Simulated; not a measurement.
**SiGeH (doublet): wave-function methods side by side at distance Si1–Ge2 = 2.372 Å, cc-pVTZ**

Aim: climb from Hartree-Fock through coupled cluster and multireference methods for SiGeH (doublet) at one geometry and basis, and see what each rung misses.

Program: an electronic-structure code, Gaussian basis. Level of theory: cc-pVTZ, core rule «outside noble gas», up to 19 orbitals frozen. These are calculated values, not measurements.

Plan: UHF; CCSD(T) on ROHF; CCSD(T) on UHF; BCCD(T) on ROHF; CCSDT(Q) on ROHF; CCSDT(Q) on UHF; CASSCF and MRCISD+Q, 3 electrons in 3 orbitals; CASSCF and NEVPT2, 3 electrons in 3 orbitals; CASSCF and MRCISD+Q, 9 electrons in 9 orbitals; CASSCF and NEVPT2, 9 electrons in 9 orbitals.

1 further run of the same task is left out (for a known fault of the program). Runs told in other sessions of the task aren't counted.

## Step 1: The geometry

The geometry derives from a PBE0/def2-TZVP stationary point (not a proven minimum). One bond is set to the value named and the two fragments are kept rigid. No spin-orbit coupling is included. The filled d shell of Ge may be among the frozen orbitals whatever the setting's name suggests.

3 atoms, charge 0, spin multiplicity 2.

Atoms are counted from 1 here; the program's logs count them from 0.

Bond lengths: Si1–Ge2 2.372 Å, Si1–H3 1.495 Å. Angles: Ge2–Si1–H3 180.0°.

Coordinates:

```xyz
3
charge 0, multiplicity 2
Si    0.0000    0.0000    0.2922
Ge    0.0000    0.0000   -2.0798
H     0.0000    0.0000    1.7876
```

In the tables R marks a restricted open-shell determinant and U an unrestricted one; 'valence' is the active space of 9 electrons in 9 orbitals; 'pair' is the active space of 3 electrons in 3 orbitals; energies count from the table's Hartree-Fock row.

## Step 2: UHF

File in.yaml:

```yaml
crystal:
  periodic: [false, false, false]
  atoms:
    - {symbol: Si, position_ang: [0.000000, 0.000000, 0.292197]}
    - {symbol: Ge, position_ang: [0.000000, 0.000000, -2.079803]}
    - {symbol: H, position_ang: [0.000000, 0.000000, 1.787607]}
basis:
  gaussian: {orbitals: cc-pVTZ}
magnetization: {spin_polarized: true, initial_magnetization: 1}
hamiltonian: {xc: hf}
output: {orbitals: {seedname: orbitals}}
```

Command:

```bash
$ dft run in.yaml --threads 1 --pin off --events-out ev --progress --plain --max-ram 4096MiB --backend cpu
```

Standard output:

```text
Functional definition: HF
  name "HF"
  cite "Fock, Z. Phys. 61, 126 (1930) doi:10.1007/BF01340294"
  parent pbe
  exchange = exact_x
  correlation = 0
571 factors; integrals over basis functions are off by at most 9.9e-4 eV
mean field evaluation 1: about -64349.5648 eV, gradient 5.9e0 eV
mean field evaluation 2: about -64349.5661 eV, gradient 5.9e0 eV
mean field evaluation 4: about -64350.0811 eV, gradient 1.8e0 eV
mean field evaluation 8: about -64350.1222 eV, gradient 3.0e-1 eV
mean field evaluation 16: about -64350.5976 eV, gradient 8.0e-4 eV
mean field evaluation 32: about -64350.5976 eV, gradient 2.3e-5 eV
mean field evaluation 64: about -64350.0317 eV, gradient 2.1e0 eV
mean field evaluation 96: about -64350.0077 eV, gradient 2.8e0 eV
mean field evaluation 128: about -64350.1217 eV, gradient 3.7e-3 eV
mean field -64350.59759840 eV, -2364.8408433397 hartree, gradient 2.0e-5 eV, S^2 1.498088; 8 other end points of the search recorded, 0 dependent functions left out
reference -64350.59759840 eV, -2364.8408433397 hartree; 24, 23 occupied and 67, 68 virtual orbitals, 571 factors
Total energy: -64350.59759840 eV, -2364.8408433397 hartree
```

Wall time 8 s (1 thread of AMD EPYC 7R13, shared host); peak memory 0.27 GiB.

From the report: ⟨S²⟩ of the determinant 1.498 (pure doublet: 0.75). The determinant of HF (⟨S²⟩ 1.50) is far from a pure spin state, so its energy mixes those of several spin states; that is harmless only where they are near-degenerate.

## Step 3: CCSD(T) on ROHF

in.yaml, as its differences from that of step 2:

```diff
@@ -8,4 +8,3 @@
   gaussian: {orbitals: cc-pVTZ}
-magnetization: {spin_polarized: true, initial_magnetization: 1}
-hamiltonian: {xc: hf}
-output: {orbitals: {seedname: orbitals}}
+magnetization: {spin_polarized: false, initial_magnetization: 1}
+correlation: {method: ccsd_t, electrons: outside_noble_gas}
```

Launched as before.

Standard output, cut to the lines that bear on the results:

```text
Functional definition: HF
  name "HF"
  cite "Fock, Z. Phys. 61, 126 (1930) doi:10.1007/BF01340294"
  parent pbe
[...]
571 factors; integrals over basis functions are off by at most 9.9e-4 eV
[...]
mean field -64350.03978554 eV, -2364.8203440949 hartree, gradient 2.8e-6 eV, S^2 0.750000; 9 other end points of the search recorded, 0 dependent functions left out
[...]
determinant -64350.03978554 eV, -2364.8203440949 hartree, with singles and doubles -64356.29571488 eV, -2365.0502452577 hartree
determinant -64347.82298357 eV, -2364.7388781253 hartree, with singles and doubles -64353.79344783 eV, -2364.9582886398 hartree
determinant -64347.15776531 eV, -2364.7144318050 hartree, with singles and doubles -64353.85740522 eV, -2364.9606390307 hartree
determinant -64346.95355826 eV, -2364.7069273342 hartree, with singles and doubles -64353.85808593 eV, -2364.9606640463 hartree
[...]
determinant -64349.96325847 eV, -2364.8175317770 hartree, with singles and doubles -64356.28169659 eV, -2365.0497300952 hartree
determinant -64349.96325847 eV, -2364.8175317770 hartree, with singles and doubles -64356.19223178 eV, -2365.0464423240 hartree
determinant -64350.03978554 eV, -2364.8203440949 hartree, with singles and doubles -64356.20024038 eV, -2365.0467366347 hartree
unrestricted determinant -64350.59759841 eV, -2364.8408433397 hartree, S^2 1.4981
19 core orbitals not correlated: weight in the atoms' cores, before any rotation towards them, 1.000 or more for the frozen orbitals, at most 0.000 for the correlated occupied ones
reference -64350.03978554 eV, -2364.8203440949 hartree; 5, 4 occupied and 67, 68 virtual orbitals, 571 factors
second order -5.42537904 eV of doubles, -0.04232566 eV of singles
cycle   1  -6.16045466 eV  change    1.8e-7 eV  update   3.4e-6
perturbative correction -0.43713261 eV, -0.0160643271 hartree
Total energy: -64356.63737281 eV, -2365.0628009552 hartree
```

It took 38 s on 1 thread of AMD EPYC 7R13, shared host; peak memory 0.35 GiB.

From the report: correlation -6.5976 eV; T1 0.027; largest double amplitude 0.16.

## Step 4: CCSD(T) on UHF

in.yaml, as its differences from that of step 3:

```diff
@@ -8,3 +8,3 @@
   gaussian: {orbitals: cc-pVTZ}
-magnetization: {spin_polarized: false, initial_magnetization: 1}
+magnetization: {spin_polarized: true, initial_magnetization: 1}
 correlation: {method: ccsd_t, electrons: outside_noble_gas}
```

Launched as before.

Standard output, cut to the lines that bear on the results:

```text
Functional definition: HF
  name "HF"
  cite "Fock, Z. Phys. 61, 126 (1930) doi:10.1007/BF01340294"
  parent pbe
[...]
571 factors; integrals over basis functions are off by at most 9.9e-4 eV
[...]
mean field -64350.59759841 eV, -2364.8408433397 hartree, gradient 2.3e-6 eV, S^2 1.498089; 28 other end points of the search recorded, 0 dependent functions left out
determinant -64350.59759841 eV, -2364.8408433397 hartree, with singles and doubles -64356.19695812 eV, -2365.0466160137 hartree
determinant -64350.42574463 eV, -2364.8345278301 hartree, with singles and doubles -64356.20519372 eV, -2365.0469186667 hartree
determinant -64349.46674935 eV, -2364.7992854034 hartree, with singles and doubles -64354.71316767 eV, -2364.9920877205 hartree
determinant -64348.38934559 eV, -2364.7596915454 hartree, with singles and doubles -64353.67144614 eV, -2364.9538051604 hartree
[...]
determinant -64347.21655582 eV, -2364.7165923166 hartree, with singles and doubles -64353.87718662 eV, -2364.9613659838 hartree
determinant -64350.59759841 eV, -2364.8408433397 hartree, with singles and doubles -64356.17062846 eV, -2365.0456484166 hartree
determinant -64350.42574463 eV, -2364.8345278301 hartree, with singles and doubles -64356.16129009 eV, -2365.0453052378 hartree
determinant -64350.12174250 eV, -2364.8233559579 hartree, with singles and doubles -64356.28671682 eV, -2365.0499145854 hartree
19 core orbitals not correlated: weight in the atoms' cores, before any rotation towards them, 1.000 or more for the frozen orbitals, at most 0.000 for the correlated occupied ones
reference -64350.59759841 eV, -2364.8408433397 hartree; 5, 4 occupied and 67, 68 virtual orbitals, 571 factors
second order -4.37035196 eV of doubles, -0.00000000 eV of singles
cycle   1  -5.57302976 eV  change    2.9e-7 eV  update   3.3e-6
perturbative correction -0.39147411 eV, -0.0143864082 hartree
Total energy: -64356.56210227 eV, -2365.0600348140 hartree
```

Wall time 66 s (1 thread of AMD EPYC 7R13, shared host); peak memory 0.36 GiB.

From the report: ⟨S²⟩ of the determinant 1.498 (pure doublet: 0.75); correlation -5.9645 eV; T1 0.096; largest double amplitude 0.17. The determinant of CCSD(T) (⟨S²⟩ 1.50) is far from a pure spin state, so its energy mixes those of several spin states; high orders of coupled cluster remove much of that, low ones don't.

## Step 5: BCCD(T) on ROHF

in.yaml, as its differences from that of step 4:

```diff
@@ -8,3 +8,3 @@
   gaussian: {orbitals: cc-pVTZ}
-magnetization: {spin_polarized: true, initial_magnetization: 1}
-correlation: {method: ccsd_t, electrons: outside_noble_gas}
+magnetization: {spin_polarized: false, initial_magnetization: 1}
+correlation: {method: bccd_t, electrons: outside_noble_gas}
```

Same command.

Standard output, cut to the lines that bear on the results:

```text
Functional definition: HF
  name "HF"
  cite "Fock, Z. Phys. 61, 126 (1930) doi:10.1007/BF01340294"
  parent pbe
[...]
571 factors; integrals over basis functions are off by at most 9.9e-4 eV
[...]
mean field -64350.03978554 eV, -2364.8203440949 hartree, gradient 2.8e-6 eV, S^2 0.750000; 9 other end points of the search recorded, 0 dependent functions left out
[...]
determinant -64350.03978554 eV, -2364.8203440949 hartree, with singles and doubles -64356.29571488 eV, -2365.0502452577 hartree
determinant -64347.82298357 eV, -2364.7388781253 hartree, with singles and doubles -64353.79344783 eV, -2364.9582886398 hartree
determinant -64347.15776531 eV, -2364.7144318050 hartree, with singles and doubles -64353.85740522 eV, -2364.9606390307 hartree
determinant -64346.95355826 eV, -2364.7069273342 hartree, with singles and doubles -64353.85808593 eV, -2364.9606640463 hartree
[...]
determinant -64349.96325847 eV, -2364.8175317770 hartree, with singles and doubles -64356.28169659 eV, -2365.0497300952 hartree
determinant -64349.96325847 eV, -2364.8175317770 hartree, with singles and doubles -64356.19223178 eV, -2365.0464423240 hartree
determinant -64350.03978554 eV, -2364.8203440949 hartree, with singles and doubles -64356.20024038 eV, -2365.0467366347 hartree
unrestricted determinant -64350.59759841 eV, -2364.8408433397 hartree, S^2 1.4981
19 core orbitals not correlated: weight in the atoms' cores, before any rotation towards them, 1.000 or more for the frozen orbitals, at most 0.000 for the correlated occupied ones
reference -64350.03978554 eV, -2364.8203440949 hartree; 5, 4 occupied and 67, 68 virtual orbitals, 571 factors
second order -5.42537904 eV of doubles, -0.04232566 eV of singles
cycle   1  -6.13810493 eV  change    2.2e-2 eV  update   8.0e-3
[...]
cycle  14  -6.14155187 eV  change    2.0e-6 eV  update   4.4e-6
perturbative correction -0.45324230 eV, -0.0166563474 hartree
Total energy: -64356.63457971 eV, -2365.0626983106 hartree
```

It took 35 s on 1 thread of AMD EPYC 7R13, shared host; peak memory 0.39 GiB.

From the report: correlation -6.5948 eV; largest double amplitude 0.16.

## Step 6: CCSDT(Q) on ROHF

in.yaml, as its differences from that of step 5:

```diff
@@ -9,2 +9,2 @@
 magnetization: {spin_polarized: false, initial_magnetization: 1}
-correlation: {method: bccd_t, electrons: outside_noble_gas}
+correlation: {method: ccsdt_q, electrons: outside_noble_gas}
```

Command:

```bash
$ dft run in.yaml --threads 2 --pin off --events-out ev --progress --plain --max-ram 24576MiB --backend cuda --devices 0, --max-vram 18GiB
```

Standard output, cut to the lines that bear on the results:

```text
Functional definition: HF
  name "HF"
  cite "Fock, Z. Phys. 61, 126 (1930) doi:10.1007/BF01340294"
  parent pbe
[...]
1031 factors; integrals over basis functions are off by at most 1.7e-7 eV
[...]
mean field -64350.03979808 eV, -2364.8203445559 hartree, gradient 2.2e-6 eV, S^2 0.750000; 9 other end points of the search recorded, 0 dependent functions left out
[...]
determinant -64350.03979808 eV, -2364.8203445559 hartree, with singles and doubles -64356.29583389 eV, -2365.0502496313 hartree
determinant -64347.82301123 eV, -2364.7388791418 hartree, with singles and doubles -64353.79355100 eV, -2364.9582924314 hartree
determinant -64347.15774760 eV, -2364.7144311544 hartree, with singles and doubles -64353.85758314 eV, -2364.9606455689 hartree
determinant -64346.95357791 eV, -2364.7069280567 hartree, with singles and doubles -64353.85812727 eV, -2364.9606655654 hartree
[...]
determinant -64349.96327269 eV, -2364.8175322995 hartree, with singles and doubles -64356.28017793 eV, -2365.0496742855 hartree
determinant -64349.96327269 eV, -2364.8175322995 hartree, with singles and doubles -64356.19223386 eV, -2365.0464424006 hartree
determinant -64350.03979808 eV, -2364.8203445559 hartree, with singles and doubles -64356.20024228 eV, -2365.0467367044 hartree
unrestricted determinant -64350.59760873 eV, -2364.8408437191 hartree, S^2 1.4981
19 core orbitals not correlated: weight in the atoms' cores, before any rotation towards them, 1.000 or more for the frozen orbitals, at most 0.000 for the correlated occupied ones
reference -64350.03979808 eV, -2364.8203445559 hartree; 5, 4 occupied and 67, 68 virtual orbitals, 1031 factors
second order -5.42540288 eV of doubles, -0.04232529 eV of singles
cycle   1  -5.84231805 eV  change   -3.7e-1 eV  update   1.2e-1
[...]
cycle  23  -6.63696148 eV  change    5.3e-7 eV  update   6.4e-7
perturbative correction -0.04891921 eV, -0.0017977480 hartree
Total energy: -64356.72567878 eV, -2365.0660461396 hartree
```

Run time: 20 s. Hardware: 1 × H100 (card shared with other runs) with 2 threads of AMD EPYC 7R13, shared host; peak host memory 0.85 GiB.

From the report: correlation -6.6859 eV; T1 0.028; largest double amplitude 0.19.

## Step 7: CCSDT(Q) on UHF

in.yaml, as its differences from that of step 6:

```diff
@@ -8,3 +8,3 @@
   gaussian: {orbitals: cc-pVTZ}
-magnetization: {spin_polarized: false, initial_magnetization: 1}
+magnetization: {spin_polarized: true, initial_magnetization: 1}
 correlation: {method: ccsdt_q, electrons: outside_noble_gas}
```

The command is unchanged.

Standard output, cut to the lines that bear on the results:

```text
Functional definition: HF
  name "HF"
  cite "Fock, Z. Phys. 61, 126 (1930) doi:10.1007/BF01340294"
  parent pbe
[...]
1031 factors; integrals over basis functions are off by at most 1.7e-7 eV
[...]
mean field -64350.59760873 eV, -2364.8408437191 hartree, gradient 3.3e-6 eV, S^2 1.498088; 27 other end points of the search recorded, 0 dependent functions left out
determinant -64350.59760873 eV, -2364.8408437191 hartree, with singles and doubles -64356.19697612 eV, -2365.0466166754 hartree
determinant -64350.42575734 eV, -2364.8345282970 hartree, with singles and doubles -64356.20521120 eV, -2365.0469193088 hartree
determinant -64349.46676247 eV, -2364.7992858855 hartree, with singles and doubles -64354.71318861 eV, -2364.9920884902 hartree
determinant -64348.38935573 eV, -2364.7596919182 hartree, with singles and doubles -64353.67146640 eV, -2364.9538059051 hartree
[...]
determinant -64350.59760873 eV, -2364.8408437191 hartree, with singles and doubles -64356.17062880 eV, -2365.0456484293 hartree
determinant -64350.42575734 eV, -2364.8345282970 hartree, with singles and doubles -64356.16129086 eV, -2365.0453052664 hartree
determinant -64350.12175455 eV, -2364.8233564008 hartree, with singles and doubles -64356.28674058 eV, -2365.0499154586 hartree
19 core orbitals not correlated: weight in the atoms' cores, before any rotation towards them, 1.000 or more for the frozen orbitals, at most 0.000 for the correlated occupied ones
reference -64350.59760873 eV, -2364.8408437191 hartree; 5, 4 occupied and 67, 68 virtual orbitals, 1031 factors
second order -4.37036764 eV of doubles, -0.00000000 eV of singles
cycle   1  -4.96846203 eV  change   -6.0e-1 eV  update   1.1e-1
[...]
cycle  27  -6.07347237 eV  change    1.4e-7 eV  update   4.3e-7
perturbative correction -0.05772413 eV, -0.0021213226 hartree
Total energy: -64356.72880522 eV, -2365.0661610344 hartree
```

It took 33 s on 1 × H100 (card shared with other runs) with 2 threads of AMD EPYC 7R13, shared host; peak host memory 0.84 GiB.

From the report: ⟨S²⟩ of the determinant 1.498 (pure doublet: 0.75); correlation -6.1312 eV; T1 0.124; largest double amplitude 0.25. The determinant of CCSDT(Q) (⟨S²⟩ 1.50) is far from a pure spin state, so its energy mixes those of several spin states; high orders of coupled cluster remove much of that, low ones don't.

## Step 8: CASSCF and MRCISD+Q, 3 electrons in 3 orbitals

in.yaml, as its differences from that of step 7:

```diff
@@ -8,3 +8,3 @@
   gaussian: {orbitals: cc-pVTZ}
-magnetization: {spin_polarized: true, initial_magnetization: 1}
-correlation: {method: ccsdt_q, electrons: outside_noble_gas}
+magnetization: {spin_polarized: false, initial_magnetization: 1}
+correlation: {method: fic_mrcisd_q, electrons: outside_noble_gas, active_space: {window: {electrons: 3, orbitals: 3}}}
```

Same command.

Standard output, cut to the lines that bear on the results:

```text
Functional definition: HF
  name "HF"
  cite "Fock, Z. Phys. 61, 126 (1930) doi:10.1007/BF01340294"
  parent pbe
[...]
571 factors; integrals over basis functions are off by at most 9.9e-4 eV
[...]
mean field -64350.03978554 eV, -2364.8203440949 hartree, gradient 2.8e-6 eV, S^2 0.750000; 4 other end points of the search recorded, 0 dependent functions left out
reference -64350.03978554 eV, -2364.8203440949 hartree; 24, 23 occupied and 67, 68 virtual orbitals, 571 factors
state -64350.70693022 eV, -2364.8448612097 hartree
contracted CI cycle   1: correlation 0.00000000 eV, 0.0000000000 hartree, residual 1.63e1 eV
contracted CI cycle   2: correlation -4.91692978 eV, -0.1806938367 hartree, residual 2.83e0 eV
contracted CI cycle   3: correlation -5.10173535 eV, -0.1874853161 hartree, residual 8.33e-1 eV
contracted CI cycle   4: correlation -5.11752559 eV, -0.1880655968 hartree, residual 2.79e-1 eV
contracted CI cycle   5: correlation -5.11944850 eV, -0.1881362624 hartree, residual 1.05e-1 eV
contracted CI cycle   6: correlation -5.11971274 eV, -0.1881459731 hartree, residual 4.03e-2 eV
contracted CI cycle   7: correlation -5.11975221 eV, -0.1881474233 hartree, residual 1.56e-2 eV
contracted CI cycle   8: correlation -5.11975819 eV, -0.1881476432 hartree, residual 5.68e-3 eV
contracted CI cycle   9: correlation -5.11975900 eV, -0.1881476730 hartree, residual 2.15e-3 eV
contracted CI cycle  10: correlation -5.11975911 eV, -0.1881476770 hartree, residual 7.44e-4 eV
state -64350.70693022 eV, -2364.8448612097 hartree; corrected -64356.54077336 eV, -2365.0592509909 hartree
Total energy: -64356.54077336 eV, -2365.0592509909 hartree
```

Wall time 11 s (1 × H100 (card shared with other runs) with 2 threads of AMD EPYC 7R13, shared host); peak host memory 0.79 GiB.

From the report: 9 determinants; active occupations 1.83, 1.00, 0.17.

## Step 9: CASSCF and NEVPT2, 3 electrons in 3 orbitals

in.yaml, as its differences from that of step 8:

```diff
@@ -9,2 +9,2 @@
 magnetization: {spin_polarized: false, initial_magnetization: 1}
-correlation: {method: fic_mrcisd_q, electrons: outside_noble_gas, active_space: {window: {electrons: 3, orbitals: 3}}}
+correlation: {method: sc_nevpt2, electrons: outside_noble_gas, active_space: {window: {electrons: 3, orbitals: 3}}}
```

Same command.

Standard output:

```text
Functional definition: HF
  name "HF"
  cite "Fock, Z. Phys. 61, 126 (1930) doi:10.1007/BF01340294"
  parent pbe
  exchange = exact_x
  correlation = 0
571 factors; integrals over basis functions are off by at most 9.9e-4 eV
mean field evaluation 1: about -64349.5668 eV, gradient 7.6e0 eV
mean field evaluation 2: about -64349.5680 eV, gradient 7.6e0 eV
mean field evaluation 4: about -64350.0025 eV, gradient 2.6e0 eV
mean field evaluation 8: about -64350.0374 eV, gradient 1.5e-1 eV
mean field evaluation 16: about -64350.0385 eV, gradient 1.4e-1 eV
mean field evaluation 32: about -64349.9912 eV, gradient 4.7e-1 eV
mean field -64350.03978554 eV, -2364.8203440949 hartree, gradient 2.8e-6 eV, S^2 0.750000; 4 other end points of the search recorded, 0 dependent functions left out
reference -64350.03978554 eV, -2364.8203440949 hartree; 24, 23 occupied and 67, 68 virtual orbitals, 571 factors
state -64350.70693022 eV, -2364.8448612097 hartree
state -64350.70693022 eV, -2364.8448612097 hartree; corrected -64355.52191276 eV, -2365.0218085544 hartree
Total energy: -64355.52191276 eV, -2365.0218085544 hartree
```

Wall time 11 s (1 × H100 (card shared with other runs) with 2 threads of AMD EPYC 7R13, shared host); peak host memory 0.78 GiB.

From the report: 9 determinants; active occupations 1.83, 1.00, 0.17.

(Continued in part 2 of 2.)
